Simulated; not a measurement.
# The selenium atom (triplet): density functionals in cc-pVQZ

Aim: run the selenium atom (triplet) with a set of functionals in one basis and compare levels, spin and time.

Method: cc-pVQZ, all electrons in the functionals, frozen cores in the correlation of double hybrids and RPA; program: unnamed code, Gaussian basis.

To be run: SPW92, PBE, BLYP, revPBE, r2SCAN, B97M-V, PBE0, B3LYP, r2SCANh, r2SCAN0, BHLYP, CAM-B3LYP, wB97X-V, wB97M-V, HSE06, B2PLYP, PBE-QIDH, RPA-PBE.

### 1 The atom

A free atom, in its lowest state of this spin that the program finds. No spin-orbit coupling is included. The filled d shell of Se may be among the frozen orbitals whatever the setting's name suggests; the logs give the count.

1 atom, charge 0, spin multiplicity 3.

No dispersion term is added; B97M-V, wB97X-V, wB97M-V hold VV10 nonlocal correlation. B3LYP takes the VWN-RPA correlation. HSE06 is the plane-wave form.

### 2 SPW92 (unrestricted)

The input, in.yaml:

```yaml
crystal:
  periodic: [false, false, false]
  atoms:
    - {symbol: Se, position_ang: [0.000000, 0.000000, 0.000000]}
basis:
  gaussian: {orbitals: cc-pVQZ}
magnetization: {spin_polarized: true, initial_magnetization: 2}
hamiltonian: {xc: {name: SPW92}}
```

The run is started by

```console
dft run in.yaml --threads 1 --pin off --events-out ev --progress --plain --max-ram 2393MiB
```

Standard output:

```text
Functional definition: SPW92
  name "SPW92"
  cite "Dirac, Proc. Camb. Phil. Soc. 26, 376 (1930) doi:10.1017/S0305004100016108"
  cite "Slater, Phys. Rev. 81, 385 (1951) doi:10.1103/PhysRev.81.385"
  cite "Perdew & Wang, Phys. Rev. B 45, 13244 (1992) doi:10.1103/PhysRevB.45.13244"
  exchange = slater_x
  correlation = pw_c
409 factors; their error is unknown
mean field evaluation 1: about -65255.2942 eV, gradient 9.4e0 eV
mean field evaluation 2: about -65255.2200 eV, gradient 8.4e0 eV
mean field evaluation 4: about -65255.3284 eV, gradient 5.2e0 eV
mean field evaluation 8: about -65255.4256 eV, gradient 3.4e0 eV
mean field evaluation 16: about -65255.2710 eV, gradient 5.8e0 eV
mean field evaluation 32: about -65255.2710 eV, gradient 5.8e0 eV
mean field -65255.47108151 eV, -2398.0943304985 hartree, gradient 8.9e-6 eV, S^2 2.001746; 2 other end points of the search recorded, 0 dependent functions left out
reference -65255.47110301 eV, -2398.0943312885 hartree; 18, 16 occupied and 50, 52 virtual orbitals, 409 factors
Total energy: -65255.47110301 eV, -2398.0943312885 hartree
```

Run time: 1.3 s. Hardware: 1 thread of Arm Neoverse V1, shared host.

From the report: ⟨S²⟩ of the determinant 2.002 (pure triplet: 2.00).

### 3 PBE (unrestricted)

Edit in.yaml of step 2 so:

```diff
@@ -7,2 +7,3 @@
 magnetization: {spin_polarized: true, initial_magnetization: 2}
-hamiltonian: {xc: {name: SPW92}}
+hamiltonian: {xc: {name: PBE}}
+output: {orbitals: {seedname: orbitals}}
```

The command is unchanged.

Standard output:

```text
Functional definition: PBE
  name "PBE"
  cite "Perdew, Burke & Ernzerhof, Phys. Rev. Lett. 77, 3865 (1996) doi:10.1103/PhysRevLett.77.3865"
  parent pbe
  parameter kappa = 0.804
  parameter beta = 0.06672455060314922
  exchange = pbe_x(kappa = kappa, mu = beta*pi^2/3)
  correlation = pbe_c(beta = beta)
409 factors; their error is unknown
mean field evaluation 1: about -65339.0649 eV, gradient 7.7e0 eV
mean field evaluation 2: about -65339.2065 eV, gradient 4.1e0 eV
mean field evaluation 4: about -65339.2352 eV, gradient 2.1e-1 eV
mean field evaluation 8: about -65339.2145 eV, gradient 3.1e-4 eV
mean field evaluation 16: about -65339.2178 eV, gradient 1.7e-1 eV
mean field evaluation 32: about -65339.2157 eV, gradient 2.2e-1 eV
mean field -65339.21448636 eV, -2401.1718438633 hartree, gradient 2.4e-6 eV, S^2 2.003164; 3 other end points of the search recorded, 0 dependent functions left out
reference -65339.21451093 eV, -2401.1718447664 hartree; 18, 16 occupied and 50, 52 virtual orbitals, 409 factors
Total energy: -65339.21451093 eV, -2401.1718447664 hartree
```

Wall time 2.5 s (1 thread of Arm Neoverse V1, shared host).

From the report: ⟨S²⟩ of the determinant 2.003 (pure triplet: 2.00).

### 4 BLYP (unrestricted)

Edit in.yaml of step 3 so:

```diff
@@ -7,3 +7,2 @@
 magnetization: {spin_polarized: true, initial_magnetization: 2}
-hamiltonian: {xc: {name: PBE}}
-output: {orbitals: {seedname: orbitals}}
+hamiltonian: {xc: {name: BLYP}}
```

Launched as before.

Standard output (excerpt; [...] marks lines left out):

```text
Functional definition: BLYP
  name "BLYP"
  cite "Becke, Phys. Rev. A 38, 3098 (1988) doi:10.1103/PhysRevA.38.3098"
  cite "Lee, Yang & Parr, Phys. Rev. B 37, 785 (1988) doi:10.1103/PhysRevB.37.785"
[...]
409 factors; their error is unknown
[...]
mean field -65350.21127577 eV, -2401.5759684203 hartree, gradient 1.2e-5 eV, S^2 2.002375; 7 other end points of the search recorded, 0 dependent functions left out
reference -65350.21147206 eV, -2401.5759756338 hartree; 18, 16 occupied and 50, 52 virtual orbitals, 409 factors
Total energy: -65350.21147206 eV, -2401.5759756338 hartree
```

Wall time 3.7 s (1 thread of Arm Neoverse V1, shared host).

From the report: ⟨S²⟩ of the determinant 2.002 (pure triplet: 2.00).

### 5 revPBE (unrestricted)

Edit in.yaml of step 4 so:

```diff
@@ -7,2 +7,2 @@
 magnetization: {spin_polarized: true, initial_magnetization: 2}
-hamiltonian: {xc: {name: BLYP}}
+hamiltonian: {xc: {name: revPBE}}
```

The command is unchanged.

Standard output:

```text
Functional definition: revPBE
  name "revPBE"
  cite "Zhang & Yang, Phys. Rev. Lett. 80, 890 (1998) doi:10.1103/PhysRevLett.80.890"
  cite "Perdew, Burke & Ernzerhof, Phys. Rev. Lett. 77, 3865 (1996) doi:10.1103/PhysRevLett.77.3865"
  parameter kappa = 1.245
  parameter beta = 0.06672455060314922
  exchange = pbe_x(kappa = kappa, mu = beta*pi^2/3)
  correlation = pbe_c(beta = beta)
409 factors; their error is unknown
mean field evaluation 1: about -65343.6063 eV, gradient 7.3e0 eV
mean field evaluation 2: about -65343.7457 eV, gradient 3.8e0 eV
mean field evaluation 4: about -65343.7708 eV, gradient 2.1e-1 eV
mean field evaluation 8: about -65343.7501 eV, gradient 3.8e-4 eV
mean field evaluation 16: about -65343.7534 eV, gradient 1.8e-1 eV
mean field evaluation 32: about -65343.7512 eV, gradient 2.7e-1 eV
mean field -65343.75011826 eV, -2401.3385252614 hartree, gradient 3.6e-6 eV, S^2 2.003746; 3 other end points of the search recorded, 0 dependent functions left out
reference -65343.75014881 eV, -2401.3385263841 hartree; 18, 16 occupied and 50, 52 virtual orbitals, 409 factors
Total energy: -65343.75014881 eV, -2401.3385263841 hartree
```

Wall time 2.5 s (1 thread of Arm Neoverse V1, shared host).

From the report: ⟨S²⟩ of the determinant 2.004 (pure triplet: 2.00).

### 6 r2SCAN (unrestricted)

Edit in.yaml of step 5 so:

```diff
@@ -7,2 +7,2 @@
 magnetization: {spin_polarized: true, initial_magnetization: 2}
-hamiltonian: {xc: {name: revPBE}}
+hamiltonian: {xc: {name: r2SCAN}}
```

Launched as before.

Standard output:

```text
Functional definition: r2SCAN
  name "r2SCAN"
  cite "Furness, Kaplan, Ning, Perdew & Sun, J. Phys. Chem. Lett. 11, 8208 (2020) doi:10.1021/acs.jpclett.0c02405"
  cite "Furness, Kaplan, Ning, Perdew & Sun, J. Phys. Chem. Lett. 11, 9248 (2020) doi:10.1021/acs.jpclett.0c03077"
  parent r2scan
  parameter k0 = 0.174
  parameter k1 = 0.065
  parameter a1 = 4.9479
  exchange = r2scan_x(k0 = k0, k1 = k1, a1 = a1)
  correlation = r2scan_c
409 factors; their error is unknown
mean field evaluation 1: about -65348.6279 eV, gradient 5.7e0 eV
mean field evaluation 2: about -65348.7696 eV, gradient 2.0e0 eV
mean field evaluation 4: about -65348.7795 eV, gradient 1.6e-1 eV
mean field evaluation 8: about -65348.7576 eV, gradient 7.2e-4 eV
mean field evaluation 16: about -65348.7620 eV, gradient 6.2e-4 eV
mean field -65348.75756849 eV, -2401.5225456633 hartree, gradient 1.6e-5 eV, S^2 2.005611; 1 other end points of the search recorded, 0 dependent functions left out
reference -65348.75757858 eV, -2401.5225460339 hartree; 18, 16 occupied and 50, 52 virtual orbitals, 409 factors
Total energy: -65348.75757858 eV, -2401.5225460339 hartree
```

Wall time 3.5 s (1 thread of Arm Neoverse V1, shared host).

From the report: ⟨S²⟩ of the determinant 2.006 (pure triplet: 2.00).

### 7 B97M-V (unrestricted)

Edit in.yaml of step 6 so:

```diff
@@ -7,2 +7,2 @@
 magnetization: {spin_polarized: true, initial_magnetization: 2}
-hamiltonian: {xc: {name: r2SCAN}}
+hamiltonian: {xc: {name: B97M-V}}
```

Same command.

Standard output (excerpt; [...] marks lines left out):

```text
Functional definition: B97M-V
  name "B97M-V"
  cite "Mardirossian & Head-Gordon, J. Chem. Phys. 142, 074111 (2015) doi:10.1063/1.4907719"
  cite "Becke, J. Chem. Phys. 107, 8554 (1997) doi:10.1063/1.475007"
  cite "Vydrov & Van Voorhis, J. Chem. Phys. 133, 244103 (2010) doi:10.1063/1.3521275"
  # Of w^i u^j: cxij and so on, Table III.
[...]
  gx(w, u) = cx00 + cx01*u + cx02*u^2 + (cx10 + cx11*u)*w
  gss(w, u) = css00 + css02*u^2 + css10*w + (css32*w^3 + css42*w^4)*u^2
  gos(w, u) = cos00 + cos01*u + cos03*u^3 + cos10*w + cos32*w^3*u^2
[...]
      + integral(e_c_pw_mod_opposite_spin*gos(b97_w_opposite, b97_u_opposite)) + vv10(b, c)
409 factors; their error is unknown
[...]
mean field -65337.16120107 eV, -2401.0963870208 hartree, gradient 1.4e-5 eV, S^2 2.005522; 2 other end points of the search recorded, 0 dependent functions left out
reference -65337.16123691 eV, -2401.0963883378 hartree; 18, 16 occupied and 50, 52 virtual orbitals, 409 factors
Total energy: -65337.16123691 eV, -2401.0963883378 hartree
```

It took 6.5 s on 1 thread of Arm Neoverse V1, shared host.

From the report: ⟨S²⟩ of the determinant 2.006 (pure triplet: 2.00).

### 8 PBE0 (unrestricted)

Edit in.yaml of step 7 so:

```diff
@@ -7,2 +7,3 @@
 magnetization: {spin_polarized: true, initial_magnetization: 2}
-hamiltonian: {xc: {name: B97M-V}}
+hamiltonian: {xc: {name: PBE0}}
+output: {orbitals: {seedname: orbitals}}
```

Launched as before.

Standard output:

```text
Functional definition: PBE0
  name "PBE0"
  cite "Adamo & Barone, J. Chem. Phys. 110, 6158 (1999) doi:10.1063/1.478522"
  cite "Perdew, Burke & Ernzerhof, Phys. Rev. Lett. 77, 3865 (1996) doi:10.1103/PhysRevLett.77.3865"
  parent pbe
  parameter a = 0.25
  parameter kappa = 0.804
  parameter beta = 0.06672455060314922
  exchange = (1 - a)*pbe_x(kappa = kappa, mu = beta*pi^2/3) + a*exact_x
  correlation = pbe_c(beta = beta)
477 factors; their error is unknown
mean field evaluation 1: about -65340.9503 eV, gradient 5.2e0 eV
mean field evaluation 2: about -65341.0580 eV, gradient 1.9e0 eV
mean field evaluation 4: about -65341.0650 eV, gradient 1.7e-1 eV
mean field evaluation 8: about -65341.3992 eV, gradient 1.4e-3 eV
mean field -65341.39918304 eV, -2401.2521299855 hartree, gradient 2.6e-5 eV, S^2 2.004247; 0 other end points of the search recorded, 0 dependent functions left out
reference -65341.39920162 eV, -2401.2521306683 hartree; 18, 16 occupied and 50, 52 virtual orbitals, 477 factors
Total energy: -65341.39920162 eV, -2401.2521306683 hartree
```

It took 1 s on 1 thread of Arm Neoverse V1, shared host.

From the report: ⟨S²⟩ of the determinant 2.004 (pure triplet: 2.00).

### 9 B3LYP (unrestricted)

Edit in.yaml of step 8 so:

```diff
@@ -7,3 +7,2 @@
 magnetization: {spin_polarized: true, initial_magnetization: 2}
-hamiltonian: {xc: {name: PBE0}}
-output: {orbitals: {seedname: orbitals}}
+hamiltonian: {xc: {name: B3LYP}}
```

Launched as before.

Standard output:

```text
Functional definition: B3LYP
  name "B3LYP"
  cite "Stephens, Devlin, Chabalowski & Frisch, J. Phys. Chem. 98, 11623 (1994) doi:10.1021/j100096a001"
  cite "Becke, Phys. Rev. A 38, 3098 (1988) doi:10.1103/PhysRevA.38.3098"
  cite "Lee, Yang & Parr, Phys. Rev. B 37, 785 (1988) doi:10.1103/PhysRevB.37.785"
  cite "Vosko, Wilk & Nusair, Can. J. Phys. 58, 1200 (1980) doi:10.1139/p80-159"
  parameter a0 = 0.2
  parameter ax = 0.72
  parameter ac = 0.81
  exchange = (1 - a0 - ax)*slater_x + ax*b88_x + a0*exact_x
  correlation = (1 - ac)*vwn_rpa_c + ac*lyp_c
464 factors; their error is unknown
mean field evaluation 1: about -65349.7502 eV, gradient 5.9e0 eV
mean field evaluation 2: about -65349.8555 eV, gradient 2.5e0 eV
mean field evaluation 4: about -65349.8657 eV, gradient 1.7e-1 eV
mean field evaluation 8: about -65350.1290 eV, gradient 6.7e-4 eV
mean field -65350.12903245 eV, -2401.5729460341 hartree, gradient 9.5e-6 eV, S^2 2.002998; 0 other end points of the search recorded, 0 dependent functions left out
reference -65350.12917907 eV, -2401.5729514222 hartree; 18, 16 occupied and 50, 52 virtual orbitals, 464 factors
Total energy: -65350.12917907 eV, -2401.5729514222 hartree
```

It took 1.1 s on 1 thread of Arm Neoverse V1, shared host.

From the report: ⟨S²⟩ of the determinant 2.003 (pure triplet: 2.00).

### 10 r2SCANh (unrestricted)

Edit in.yaml of step 9 so:

```diff
@@ -7,2 +7,2 @@
 magnetization: {spin_polarized: true, initial_magnetization: 2}
-hamiltonian: {xc: {name: B3LYP}}
+hamiltonian: {xc: {name: r2SCANh}}
```

Launched as before.

Standard output (excerpt; [...] marks lines left out):

```text
Functional definition: r2SCANh
  name "r2SCANh"
  cite "Bursch, Neugebauer, Ehlert & Grimme, J. Chem. Phys. 156, 134105 (2022) doi:10.1063/5.0086040"
  cite "Furness, Kaplan, Ning, Perdew & Sun, J. Phys. Chem. Lett. 11, 8208 (2020) doi:10.1021/acs.jpclett.0c02405"
  cite "Furness, Kaplan, Ning, Perdew & Sun, J. Phys. Chem. Lett. 11, 9248 (2020) doi:10.1021/acs.jpclett.0c03077"
  parent r2scan
[...]
436 factors; their error is unknown
[...]
mean field -65348.72171364 eV, -2401.5212280217 hartree, gradient 2.8e-5 eV, S^2 2.005836; 1 other end points of the search recorded, 0 dependent functions left out
reference -65348.72172285 eV, -2401.5212283603 hartree; 18, 16 occupied and 50, 52 virtual orbitals, 436 factors
Total energy: -65348.72172285 eV, -2401.5212283603 hartree
```

Run time: 4 s. Hardware: 1 thread of Arm Neoverse V1, shared host.

From the report: ⟨S²⟩ of the determinant 2.006 (pure triplet: 2.00).

[end of part 1 of 2]
